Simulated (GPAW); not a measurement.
HfB:

```
CELL_PARAMETERS angstrom
0.00000 2.31000 2.31000
2.31000 0.00000 2.31000
2.31000 2.31000 0.00000
ATOMIC_POSITIONS crystal
Hf 0.50000 0.50000 0.50000
B 0.00000 0.00000 0.00000
```

Base run:

- Program: GPAW 26.7.0
- Functional: r2SCAN
- Potentials or basis: GPAW PAW data sets (gpaw-data 1.2.1)
- Cutoff: 800 eV
- Basis: pw
- k mesh: 10 × 10 × 10
- Occupations: fermi-dirac, width 0.05 eV
- Spin: no spin polarisation
- Hubbard terms: Hf d U = 6 eV

Its results: band gap on the k mesh none (metal or under the smearing width); pressure 54.7 GPa.

Task: The run is repeated on the same cell with these changes: hubbard terms from Hf d U = 6 eV to Hf d U = 8 eV. What comes out?

Result: Band gap on the k mesh none (metal or under the smearing width); pressure 62.8 GPa.

Caveats: the pressure on the cell as given is tens of GPa; the PAW data sets were made with another functional, which shifts forces and pressure a little; U without spin polarisation on a metal has little footing; the U is typed as a test and isn't derived for this compound.

Timing: of two timed runs behind this (r2SCAN+U single point; inputs of 2 atoms), the shorter needed 72 s of wall time and the longer 77 s, on one thread of Arm Neoverse V2. The hosts were shared with other jobs, which can slow a run.
